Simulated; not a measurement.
# C9H18O: one molecule under many settings

How do the results and run time of C9H18O respond when the settings are drawn wide?

Method: the settings change from run to run; program: unnamed code, Gaussian basis.

## (1) The geometry

An earlier PBE0-D4 in a triple-zeta def2 set relaxation fixed the geometry.

28 atoms, charge 0, spin multiplicity 1.

Atoms are counted from 1 here; the program's logs count them from 0.

Bond lengths: C1–C2 1.520 Å, C1–H11 1.092 Å, C1–H12 1.092 Å, C1–H13 1.094 Å, C2–C3 1.523 Å, C2–H14 1.095 Å, C2–H15 1.096 Å, C3–C4 1.521 Å, C3–H16 1.098 Å, C3–H17 1.096 Å, C4–C5 1.520 Å, C4–H18 1.096 Å, C4–H19 1.095 Å, C5–C6 1.523 Å, C5–H20 1.096 Å, C5–H21 1.097 Å, C6–C7 1.533 Å, C6–H22 1.095 Å and more. Angles: C2–C1–H11 111.9°, C2–C1–H12 111.2°, C2–C1–H13 111.0°, H11–C1–H12 107.3°, H11–C1–H13 107.6°, H12–C1–H13 107.6°, C1–C2–C3 114.1°, C1–C2–H14 109.1°, C1–C2–H15 109.6°, C3–C2–H14 108.8°, C3–C2–H15 109.0°, H14–C2–H15 106.0°, C2–C3–C4 114.3°, C2–C3–H16 109.3°, C2–C3–H17 108.9°, C4–C3–H16 109.4°, C4–C3–H17 108.6°, H16–C3–H17 106.1° and more.

## (2) HSE06/aug-cc-pVTZ

This run has coordinates scaled by 1.12, density fitting with def2-universal-jkfit, D3(BJ) with three-body dispersion, high accuracy.

The input, in.yaml:

```yaml
crystal:
  periodic: [false, false, false]
  atoms:
    - {symbol: C, position_ang: [-1.830231, 0.853463, 3.876501]}
    - {symbol: C, position_ang: [-0.863255, -0.484256, 3.458431]}
    - {symbol: C, position_ang: [0.381070, -0.123032, 2.348998]}
    - {symbol: C, position_ang: [-0.169127, 0.374977, 0.816204]}
    - {symbol: C, position_ang: [1.106861, 0.619159, -0.284590]}
    - {symbol: C, position_ang: [0.621608, 1.234611, -1.799817]}
    - {symbol: C, position_ang: [-0.497262, 0.239964, -2.639747]}
    - {symbol: C, position_ang: [0.061612, -1.345526, -2.826734]}
    - {symbol: C, position_ang: [1.345728, -1.584196, -3.893663]}
    - {symbol: O, position_ang: [-0.489017, -2.374320, -2.142958]}
    - {symbol: H, position_ang: [-2.439080, 1.294703, 2.911299]}
    - {symbol: H, position_ang: [-2.659494, 0.552874, 4.724457]}
    - {symbol: H, position_ang: [-1.147340, 1.763982, 4.331315]}
    - {symbol: H, position_ang: [-0.361753, -0.950036, 4.476109]}
    - {symbol: H, position_ang: [-1.570316, -1.372548, 2.991305]}
    - {symbol: H, position_ang: [1.108291, 0.747523, 2.823587]}
    - {symbol: H, position_ang: [1.087772, -1.116694, 2.206625]}
    - {symbol: H, position_ang: [-0.814596, 1.414791, 0.916964]}
    - {symbol: H, position_ang: [-0.937397, -0.474188, 0.376251]}
    - {symbol: H, position_ang: [1.921054, 1.395169, 0.206992]}
    - {symbol: H, position_ang: [1.706356, -0.442225, -0.439719]}
    - {symbol: H, position_ang: [0.105975, 2.336873, -1.646822]}
    - {symbol: H, position_ang: [1.611447, 1.419257, -2.499429]}
    - {symbol: H, position_ang: [-1.560920, 0.185540, -2.041275]}
    - {symbol: H, position_ang: [-0.707253, 0.724650, -3.746855]}
    - {symbol: H, position_ang: [2.293316, -0.867349, -3.597792]}
    - {symbol: H, position_ang: [1.690573, -2.753162, -3.877456]}
    - {symbol: H, position_ang: [1.005378, -1.270001, -5.028179]}
basis:
  gaussian: {orbitals: aug-cc-pVTZ, fitting: {mean_field: def2-universal-jkfit}}
hamiltonian: {xc: {name: HSE06}, dispersion: d3bjatm}
accuracy: high
output: {forces: true}
```

Command:

```sh
> dft run in.yaml --threads 4 --pin off --events-out ev --progress --plain --max-ram 41984MiB --backend cuda --devices 0, --max-vram 37GiB
```

The program printed, cut to the lines that bear on the results:

```text
Functional definition: HSE06
  name "HSE06"
  cite "Heyd, Scuseria & Ernzerhof, J. Chem. Phys. 118, 8207 (2003) doi:10.1063/1.1564060"
  cite "Krukau, Vydrov, Izmaylov & Scuseria, J. Chem. Phys. 125, 224106 (2006) doi:10.1063/1.2404663"
  cite "Heyd & Scuseria, J. Chem. Phys. 120, 7274 (2004) doi:10.1063/1.1668634"
  cite "Ernzerhof & Perdew, J. Chem. Phys. 109, 3313 (1998) doi:10.1063/1.476928"
  cite "Perdew, Burke & Ernzerhof, Phys. Rev. Lett. 77, 3865 (1996) doi:10.1103/PhysRevLett.77.3865"
  parent pbe
[...]
  # The whole range is PBE's own exchange, as in plane waves. The composition of these papers is wPBEh.
[...]
1076 factors; integrals over basis functions are off by at most 1.1e0 eV
1076 factors; integrals over basis functions are off by at most 3.2e-7 eV
[...]
mean field -11655.79648074 eV, -428.3426200845 hartree, gradient 4.3e-8 eV, S^2 0.000000; 0 other end points of the search recorded, 0 dependent functions left out
[...]
reference -11655.79649239 eV, -428.3426205125 hartree; 40, 40 occupied and 834, 834 virtual orbitals, 1076 factors
Total energy: -11656.19573800 eV, -428.3572925183 hartree
Atom 0 at    -1.830231     0.853463     3.876501 Å, force    -0.000715     0.168943    -0.013009 eV/Å
Atom 1 at    -0.863255    -0.484256     3.458431 Å, force    -0.097108    -0.176790    -0.026224 eV/Å
Atom 2 at     0.381070    -0.123032     2.348998 Å, force     0.315252     0.075687    -0.018831 eV/Å
[...]
Atom 12 at    -1.147340     1.763982     4.331315 Å, force    -1.683970    -2.402013    -1.186572 eV/Å
Atom 13 at    -0.361753    -0.950036     4.476109 Å, force    -1.219990     1.298737    -2.619605 eV/Å
Atom 14 at    -1.570316    -1.372548     2.991305 Å, force     1.787727     2.362681     1.128757 eV/Å
Atom 15 at     1.108291     0.747523     2.823587 Å, force    -1.942082    -2.166734    -1.216360 eV/Å
Atom 16 at     1.087772    -1.116694     2.206625 Å, force    -1.907273     2.492131     0.348000 eV/Å
Atom 17 at    -0.814596     1.414791     0.916964 Å, force     1.735930    -2.623380    -0.206073 eV/Å
Atom 18 at    -0.937397    -0.474188     0.376251 Å, force     2.069286     2.121981     1.104812 eV/Å
Atom 19 at     1.921054     1.395169     0.206992 Å, force    -2.162558    -1.892112    -1.290648 eV/Å
Atom 20 at     1.706356    -0.442225    -0.439719 Å, force    -1.638977     2.686656     0.328115 eV/Å
Atom 21 at     0.105975     2.336873    -1.646822 Å, force     1.213161    -2.901984    -0.364457 eV/Å
Atom 22 at     1.611447     1.419257    -2.499429 Å, force    -2.525669    -0.602611     1.804812 eV/Å
Atom 23 at    -1.560920     0.185540    -2.041275 Å, force     2.841928     0.073770    -1.486538 eV/Å
Atom 24 at    -0.707253     0.724650    -3.746855 Å, force     0.656375    -1.291668     2.810684 eV/Å
Atom 25 at     2.293316    -0.867349    -3.597792 Å, force    -2.516877    -1.804471    -0.637221 eV/Å
Atom 26 at     1.690573    -2.753162    -3.877456 Å, force    -0.994002     3.063000     0.032200 eV/Å
Atom 27 at     1.005378    -1.270001    -5.028179 Å, force     0.758737    -0.796403     2.960449 eV/Å
Dipole moment:     0.293389     0.525628    -0.275298 e Å
```

Run time: 9 s. Hardware: 1 × H100 (card shared with other runs) with 4 threads of AMD EPYC 7R13, shared host.

Largest force 8.564 eV/Å, dipole 3.18 D.

## (3) B2GP-PLYP/cc-pVTZ-DK

Set apart from the defaults: finite nuclei, a point charge of -1.00 e beside it.

The input, in.yaml:

```yaml
crystal:
  periodic: [false, false, false]
  atoms:
    - {symbol: C, position_ang: [-1.634134, 0.762020, 3.461161]}
    - {symbol: C, position_ang: [-0.770763, -0.432372, 3.087885]}
    - {symbol: C, position_ang: [0.340241, -0.109850, 2.097320]}
    - {symbol: C, position_ang: [-0.151006, 0.334801, 0.728753]}
    - {symbol: C, position_ang: [0.988269, 0.552821, -0.254098]}
    - {symbol: C, position_ang: [0.555007, 1.102331, -1.606980]}
    - {symbol: C, position_ang: [-0.443984, 0.214254, -2.356917]}
    - {symbol: C, position_ang: [0.055011, -1.201362, -2.523870]}
    - {symbol: C, position_ang: [1.201543, -1.414461, -3.476485]}
    - {symbol: O, position_ang: [-0.436622, -2.119928, -1.913356]}
    - {symbol: H, position_ang: [-2.177750, 1.155985, 2.599374]}
    - {symbol: H, position_ang: [-2.374548, 0.493638, 4.218265]}
    - {symbol: H, position_ang: [-1.024411, 1.574984, 3.867245]}
    - {symbol: H, position_ang: [-0.322993, -0.848246, 3.996526]}
    - {symbol: H, position_ang: [-1.402068, -1.225489, 2.670808]}
    - {symbol: H, position_ang: [0.989546, 0.667431, 2.521060]}
    - {symbol: H, position_ang: [0.971225, -0.997048, 1.970201]}
    - {symbol: H, position_ang: [-0.727318, 1.263206, 0.818718]}
    - {symbol: H, position_ang: [-0.836961, -0.423382, 0.335938]}
    - {symbol: H, position_ang: [1.715226, 1.245686, 0.184814]}
    - {symbol: H, position_ang: [1.523532, -0.394843, -0.392606]}
    - {symbol: H, position_ang: [0.094620, 2.086494, -1.470377]}
    - {symbol: H, position_ang: [1.438792, 1.267194, -2.231633]}
    - {symbol: H, position_ang: [-1.393679, 0.165660, -1.822567]}
    - {symbol: H, position_ang: [-0.631476, 0.647009, -3.345406]}
    - {symbol: H, position_ang: [2.047603, -0.774419, -3.212314]}
    - {symbol: H, position_ang: [1.509440, -2.458181, -3.462014]}
    - {symbol: H, position_ang: [0.897659, -1.133929, -4.489445]}
basis:
  gaussian: {orbitals: cc-pVTZ-DK, nuclear_model: gaussian, point_charges: [{charge: -1.00, position_ang: [4.749, -0.029, -0.316]}]}
hamiltonian: {xc: {name: B2GP-PLYP}}
```

The command is unchanged.

The program printed, cut to the lines that bear on the results:

```text
Functional definition: B2GP-PLYP
  name "B2GP-PLYP"
  cite "Karton, Tarnopolsky, Lamère, Schatz & Martin, J. Phys. Chem. A 112, 12868 (2008) doi:10.1021/jp801805p"
  cite "Becke, Phys. Rev. A 38, 3098 (1988) doi:10.1103/PhysRevA.38.3098"
  cite "Lee, Yang & Parr, Phys. Rev. B 37, 785 (1988) doi:10.1103/PhysRevB.37.785"
[...]
3112 factors; integrals over basis functions are off by at most 9.8e-4 eV
[...]
mean field -11650.97327694 eV, -428.1653706141 hartree, gradient 3.4e-6 eV, S^2 0.000000; 0 other end points of the search recorded, 0 dependent functions left out
10 core orbitals not correlated: weight in the atoms' cores, before any rotation towards them, 1.000 or more for the frozen orbitals, at most 0.000 for the correlated occupied ones
reference -11650.97346604 eV, -428.1653775634 hartree; 30, 30 occupied and 512, 512 virtual orbitals, 3112 factors
second order -55.94340553 eV of doubles, -0.00000000 eV of singles
Total energy: -11671.11309203 eV, -428.9054951674 hartree
Relativity: scalar
```

Wall time 7 s (1 × H100 (card shared with other runs) with 4 threads of AMD EPYC 7R13, shared host); peak host memory 3 GiB.

## (4) HSE06/def2-TZVP

Set apart from the defaults: a grid of angular degree 23.

Edit in.yaml of step 3 so:

```diff
@@ -32,3 +32,4 @@
 basis:
-  gaussian: {orbitals: cc-pVTZ-DK, nuclear_model: gaussian, point_charges: [{charge: -1.00, position_ang: [4.749, -0.029, -0.316]}]}
-hamiltonian: {xc: {name: B2GP-PLYP}}
+  gaussian: {orbitals: def2-TZVP, final_grid: {core_spheres: 8, valence_spheres: 7, degree: 23}}
+hamiltonian: {xc: {name: HSE06}}
+output: {forces: true}
```

The command is unchanged.

The program printed, cut to the lines that bear on the results:

```text
Functional definition: HSE06
  name "HSE06"
  cite "Heyd, Scuseria & Ernzerhof, J. Chem. Phys. 118, 8207 (2003) doi:10.1063/1.1564060"
  cite "Krukau, Vydrov, Izmaylov & Scuseria, J. Chem. Phys. 125, 224106 (2006) doi:10.1063/1.2404663"
  cite "Heyd & Scuseria, J. Chem. Phys. 120, 7274 (2004) doi:10.1063/1.1668634"
  cite "Ernzerhof & Perdew, J. Chem. Phys. 109, 3313 (1998) doi:10.1063/1.476928"
  cite "Perdew, Burke & Ernzerhof, Phys. Rev. Lett. 77, 3865 (1996) doi:10.1103/PhysRevLett.77.3865"
  parent pbe
[...]
  # The whole range is PBE's own exchange, as in plane waves. The composition of these papers is wPBEh.
[...]
2563 factors; their error is unknown
187 factors; integrals over basis functions are off by at most 2.4e-7 eV
[...]
Atom 18 at    -0.836961    -0.423382     0.335938 Å, force     0.002334    -0.005991    -0.005439 eV/Å
Atom 19 at     1.715226     1.245686     0.184814 Å, force     0.005206     0.012934    -0.000586 eV/Å
Atom 20 at     1.523532    -0.394843    -0.392606 Å, force     0.001506     0.001971    -0.010239 eV/Å
Atom 21 at     0.094620     2.086494    -1.470377 Å, force     0.003663     0.006403     0.003894 eV/Å
Atom 22 at     1.438792     1.267194    -2.231633 Å, force     0.008761     0.002138    -0.000958 eV/Å
Atom 23 at    -1.393679     0.165660    -1.822567 Å, force    -0.015742     0.001704    -0.005522 eV/Å
Atom 24 at    -0.631476     0.647009    -3.345406 Å, force    -0.008491     0.008593    -0.008494 eV/Å
Atom 25 at     2.047603    -0.774419    -3.212314 Å, force    -0.002280     0.001694    -0.000273 eV/Å
Atom 26 at     1.509440    -2.458181    -3.462014 Å, force     0.000361    -0.005669     0.000863 eV/Å
Atom 27 at     0.897659    -1.133929    -4.489445 Å, force     0.003263    -0.000270    -0.006440 eV/Å
Dipole moment:     0.251993     0.452684    -0.254205 e Å
```

Wall time 4.9 s (1 × H100 (card shared with other runs) with 4 threads of AMD EPYC 7R13, shared host).

Largest force 0.041 eV/Å, dipole 2.77 D.

## (5) RPBE/aug-cc-pVTZ

Options: multiplicity 3, D3(BJ) with three-body dispersion.

Edit in.yaml of step 4 so:

```diff
@@ -32,4 +32,4 @@
 basis:
-  gaussian: {orbitals: def2-TZVP, final_grid: {core_spheres: 8, valence_spheres: 7, degree: 23}}
-hamiltonian: {xc: {name: HSE06}}
-output: {forces: true}
+  gaussian: {orbitals: aug-cc-pVTZ}
+magnetization: {spin_polarized: true, initial_magnetization: 2}
+hamiltonian: {xc: {name: RPBE}, dispersion: d3bjatm}
```

Same command.

The program printed:

```text
Functional definition: RPBE
  name "RPBE"
  cite "Hammer, Hansen & Nørskov, Phys. Rev. B 59, 7413 (1999) doi:10.1103/PhysRevB.59.7413"
  cite "Perdew, Burke & Ernzerhof, Phys. Rev. Lett. 77, 3865 (1996) doi:10.1103/PhysRevLett.77.3865"
  parameter kappa = 0.804
  parameter beta = 0.06672455060314922
  exchange = rpbe_x(kappa = kappa, mu = beta*pi^2/3)
  correlation = pbe_c(beta = beta)
3144 factors; their error is unknown
mean field evaluation 1: about -11637.7015 eV, gradient 8.8e1 eV
mean field evaluation 2: about -11474.4622 eV, gradient 1.8e2 eV
mean field evaluation 4: about -11672.7237 eV, gradient 2.6e1 eV
mean field evaluation 8: about -11675.3093 eV, gradient 4.1e-1 eV
mean field evaluation 16: about -11675.2095 eV, gradient 2.5e-3 eV
mean field evaluation 32: about -11673.2123 eV, gradient 4.4e0 eV
mean field -11675.20944589 eV, -429.0560333954 hartree, gradient 5.0e-5 eV, S^2 2.004258; 4 other end points of the search recorded, 0 dependent functions left out
reference -11675.20958200 eV, -429.0560383971 hartree; 41, 39 occupied and 833, 835 virtual orbitals, 3144 factors
Total energy: -11678.12128649 eV, -429.1630415638 hartree
```

It took 11 s on 1 × H100 (card shared with other runs) with 4 threads of AMD EPYC 7R13, shared host.

⟨S²⟩ 2.004.

## (6) rPW86-PBE/def2-SVP

This run has D4 dispersion, high accuracy.

Edit in.yaml of step 5 so:

```diff
@@ -32,4 +32,4 @@
 basis:
-  gaussian: {orbitals: aug-cc-pVTZ}
-magnetization: {spin_polarized: true, initial_magnetization: 2}
-hamiltonian: {xc: {name: RPBE}, dispersion: d3bjatm}
+  gaussian: {orbitals: def2-SVP}
+hamiltonian: {xc: {name: rPW86-PBE}, dispersion: d4}
+accuracy: high
```

Command:

```sh
> dft run in.yaml --threads 4 --pin off --events-out ev --progress --plain --max-ram 41984MiB --backend cpu
```

The program printed:

```text
Functional definition: rPW86-PBE
  name "rPW86-PBE"
  cite "Murray, Lee & Langreth, J. Chem. Theory Comput. 5, 2754 (2009) doi:10.1021/ct900365q"
  cite "Perdew, Burke & Ernzerhof, Phys. Rev. Lett. 77, 3865 (1996) doi:10.1103/PhysRevLett.77.3865"
  parent pbe
  exchange = rpw86_x
  correlation = pbe_c
5938 factors; integrals over basis functions are off by at most 7.5e-8 eV
mean field evaluation 1: about -11663.9562 eV, gradient 1.0e2 eV
mean field evaluation 2: about -11625.0371 eV, gradient 1.6e2 eV
mean field evaluation 4: about -11690.7594 eV, gradient 2.1e1 eV
mean field evaluation 8: about -11691.5953 eV, gradient 2.4e-1 eV
mean field evaluation 16: about -11691.5955 eV, gradient 2.8e-5 eV
mean field -11691.59549060 eV, -429.6582094317 hartree, gradient 3.2e-8 eV, S^2 0.000000; 0 other end points of the search recorded, 0 dependent functions left out
reference -11691.59551001 eV, -429.6582101448 hartree; 40, 40 occupied and 190, 190 virtual orbitals, 5938 factors
Total energy: -11692.32382956 eV, -429.6849753947 hartree
```

Run time: 24 s. Hardware: 4 threads of AMD EPYC 7R13, shared host; peak memory 2 GiB.

## (7) wPBEh/STO-3G

Options: a point charge of -1.00 e beside it, the search for lower states set to off.

Edit in.yaml of step 6 so:

```diff
@@ -32,4 +32,5 @@
 basis:
-  gaussian: {orbitals: def2-SVP}
-hamiltonian: {xc: {name: rPW86-PBE}, dispersion: d4}
-accuracy: high
+  gaussian: {orbitals: STO-3G, point_charges: [{charge: -1.00, position_ang: [5.712, 0.169, -0.925]}]}
+hamiltonian: {xc: {name: wPBEh}}
+scf: {lower_state_search: off}
+output: {forces: true}
```

Same command.

The program printed, cut to the lines that bear on the results:

```text
Functional definition: wPBEh
  name "wPBEh"
  cite "Heyd, Scuseria & Ernzerhof, J. Chem. Phys. 118, 8207 (2003) doi:10.1063/1.1564060"
  cite "Krukau, Vydrov, Izmaylov & Scuseria, J. Chem. Phys. 125, 224106 (2006) doi:10.1063/1.2404663"
  cite "Heyd & Scuseria, J. Chem. Phys. 120, 7274 (2004) doi:10.1063/1.1668634"
  cite "Ernzerhof & Perdew, J. Chem. Phys. 109, 3313 (1998) doi:10.1063/1.476928"
  cite "Perdew, Burke & Ernzerhof, Phys. Rev. Lett. 77, 3865 (1996) doi:10.1103/PhysRevLett.77.3865"
  parent pbe
[...]
981 factors; integrals over basis functions are off by at most 4.0e-5 eV
145 factors; integrals over basis functions are off by at most 1.9e-7 eV
[...]
mean field -11519.70340213 eV, -423.3412916927 hartree, gradient 5.2e-6 eV, S^2 0.000000; 0 other end points of the search recorded, 0 dependent functions left out
[...]
Atom 20 at     1.523532    -0.394843    -0.392606 Å, force     0.103230    -0.107373    -0.078199 eV/Å
Atom 21 at     0.094620     2.086494    -1.470377 Å, force    -0.141404     0.254988     0.081859 eV/Å
Atom 22 at     1.438792     1.267194    -2.231633 Å, force     0.255110    -0.089050    -0.091092 eV/Å
Atom 23 at    -1.393679     0.165660    -1.822567 Å, force    -0.303106     0.092943     0.194646 eV/Å
Atom 24 at    -0.631476     0.647009    -3.345406 Å, force    -0.077774     0.142221    -0.212270 eV/Å
Atom 25 at     2.047603    -0.774419    -3.212314 Å, force     0.273914     0.026727     0.127902 eV/Å
Atom 26 at     1.509440    -2.458181    -3.462014 Å, force     0.158838    -0.275628    -0.034874 eV/Å
Atom 27 at     0.897659    -1.133929    -4.489445 Å, force    -0.036414    -0.037920    -0.248940 eV/Å
Dipole moment:     0.322161     0.297088    -0.185795 e Å
Checks for a lower state left out: stability, starts, cluster_reference, orbital_swaps, neighbouring_geometries, increment
```

Wall time 1.7 s (4 threads of AMD EPYC 7R13, shared host).

Largest force 4.506 eV/Å, dipole 2.29 D.

## (8) HSE06/def2-TZVP

Set apart from the defaults: D3(BJ) dispersion.

Edit in.yaml of step 7 so:

```diff
@@ -32,5 +32,4 @@
 basis:
-  gaussian: {orbitals: STO-3G, point_charges: [{charge: -1.00, position_ang: [5.712, 0.169, -0.925]}]}
-hamiltonian: {xc: {name: wPBEh}}
-scf: {lower_state_search: off}
+  gaussian: {orbitals: def2-TZVP}
+hamiltonian: {xc: {name: HSE06}, dispersion: d3bj}
 output: {forces: true}
```

Command:

```sh
> dft run in.yaml --threads 4 --pin off --events-out ev --progress --plain --max-ram 41984MiB --backend cuda --devices 0, --max-vram 37GiB
```

The program printed, cut to the lines that bear on the results:

```text
Functional definition: HSE06
  name "HSE06"
  cite "Heyd, Scuseria & Ernzerhof, J. Chem. Phys. 118, 8207 (2003) doi:10.1063/1.1564060"
  cite "Krukau, Vydrov, Izmaylov & Scuseria, J. Chem. Phys. 125, 224106 (2006) doi:10.1063/1.2404663"
  cite "Heyd & Scuseria, J. Chem. Phys. 120, 7274 (2004) doi:10.1063/1.1668634"
  cite "Ernzerhof & Perdew, J. Chem. Phys. 109, 3313 (1998) doi:10.1063/1.476928"
  cite "Perdew, Burke & Ernzerhof, Phys. Rev. Lett. 77, 3865 (1996) doi:10.1103/PhysRevLett.77.3865"
  parent pbe
[...]
  # The whole range is PBE's own exchange, as in plane waves. The composition of these papers is wPBEh.
[...]
2563 factors; their error is unknown
187 factors; integrals over basis functions are off by at most 2.4e-7 eV
[...]
Atom 18 at    -0.836961    -0.423382     0.335938 Å, force    -0.001254    -0.002885    -0.000578 eV/Å
Atom 19 at     1.715226     1.245686     0.184814 Å, force     0.002568     0.003018     0.001263 eV/Å
Atom 20 at     1.523532    -0.394843    -0.392606 Å, force     0.001155    -0.002387     0.000323 eV/Å
Atom 21 at     0.094620     2.086494    -1.470377 Å, force    -0.001705     0.003774     0.000413 eV/Å
Atom 22 at     1.438792     1.267194    -2.231633 Å, force     0.002740     0.000857    -0.001945 eV/Å
Atom 23 at    -1.393679     0.165660    -1.822567 Å, force    -0.003100    -0.000405     0.000893 eV/Å
Atom 24 at    -0.631476     0.647009    -3.345406 Å, force    -0.001038     0.002813    -0.003960 eV/Å
Atom 25 at     2.047603    -0.774419    -3.212314 Å, force     0.002532     0.000307    -0.001439 eV/Å
Atom 26 at     1.509440    -2.458181    -3.462014 Å, force     0.000843    -0.002657     0.000474 eV/Å
Atom 27 at     0.897659    -1.133929    -4.489445 Å, force     0.000634     0.000860    -0.002611 eV/Å
Dipole moment:     0.252035     0.452795    -0.254292 e Å
```

Run time: 3 s. Hardware: 1 × H100 (card shared with other runs) with 4 threads of AMD EPYC 7R13, shared host.

Largest force 0.028 eV/Å, dipole 2.77 D.

[end of part 1 of 2]
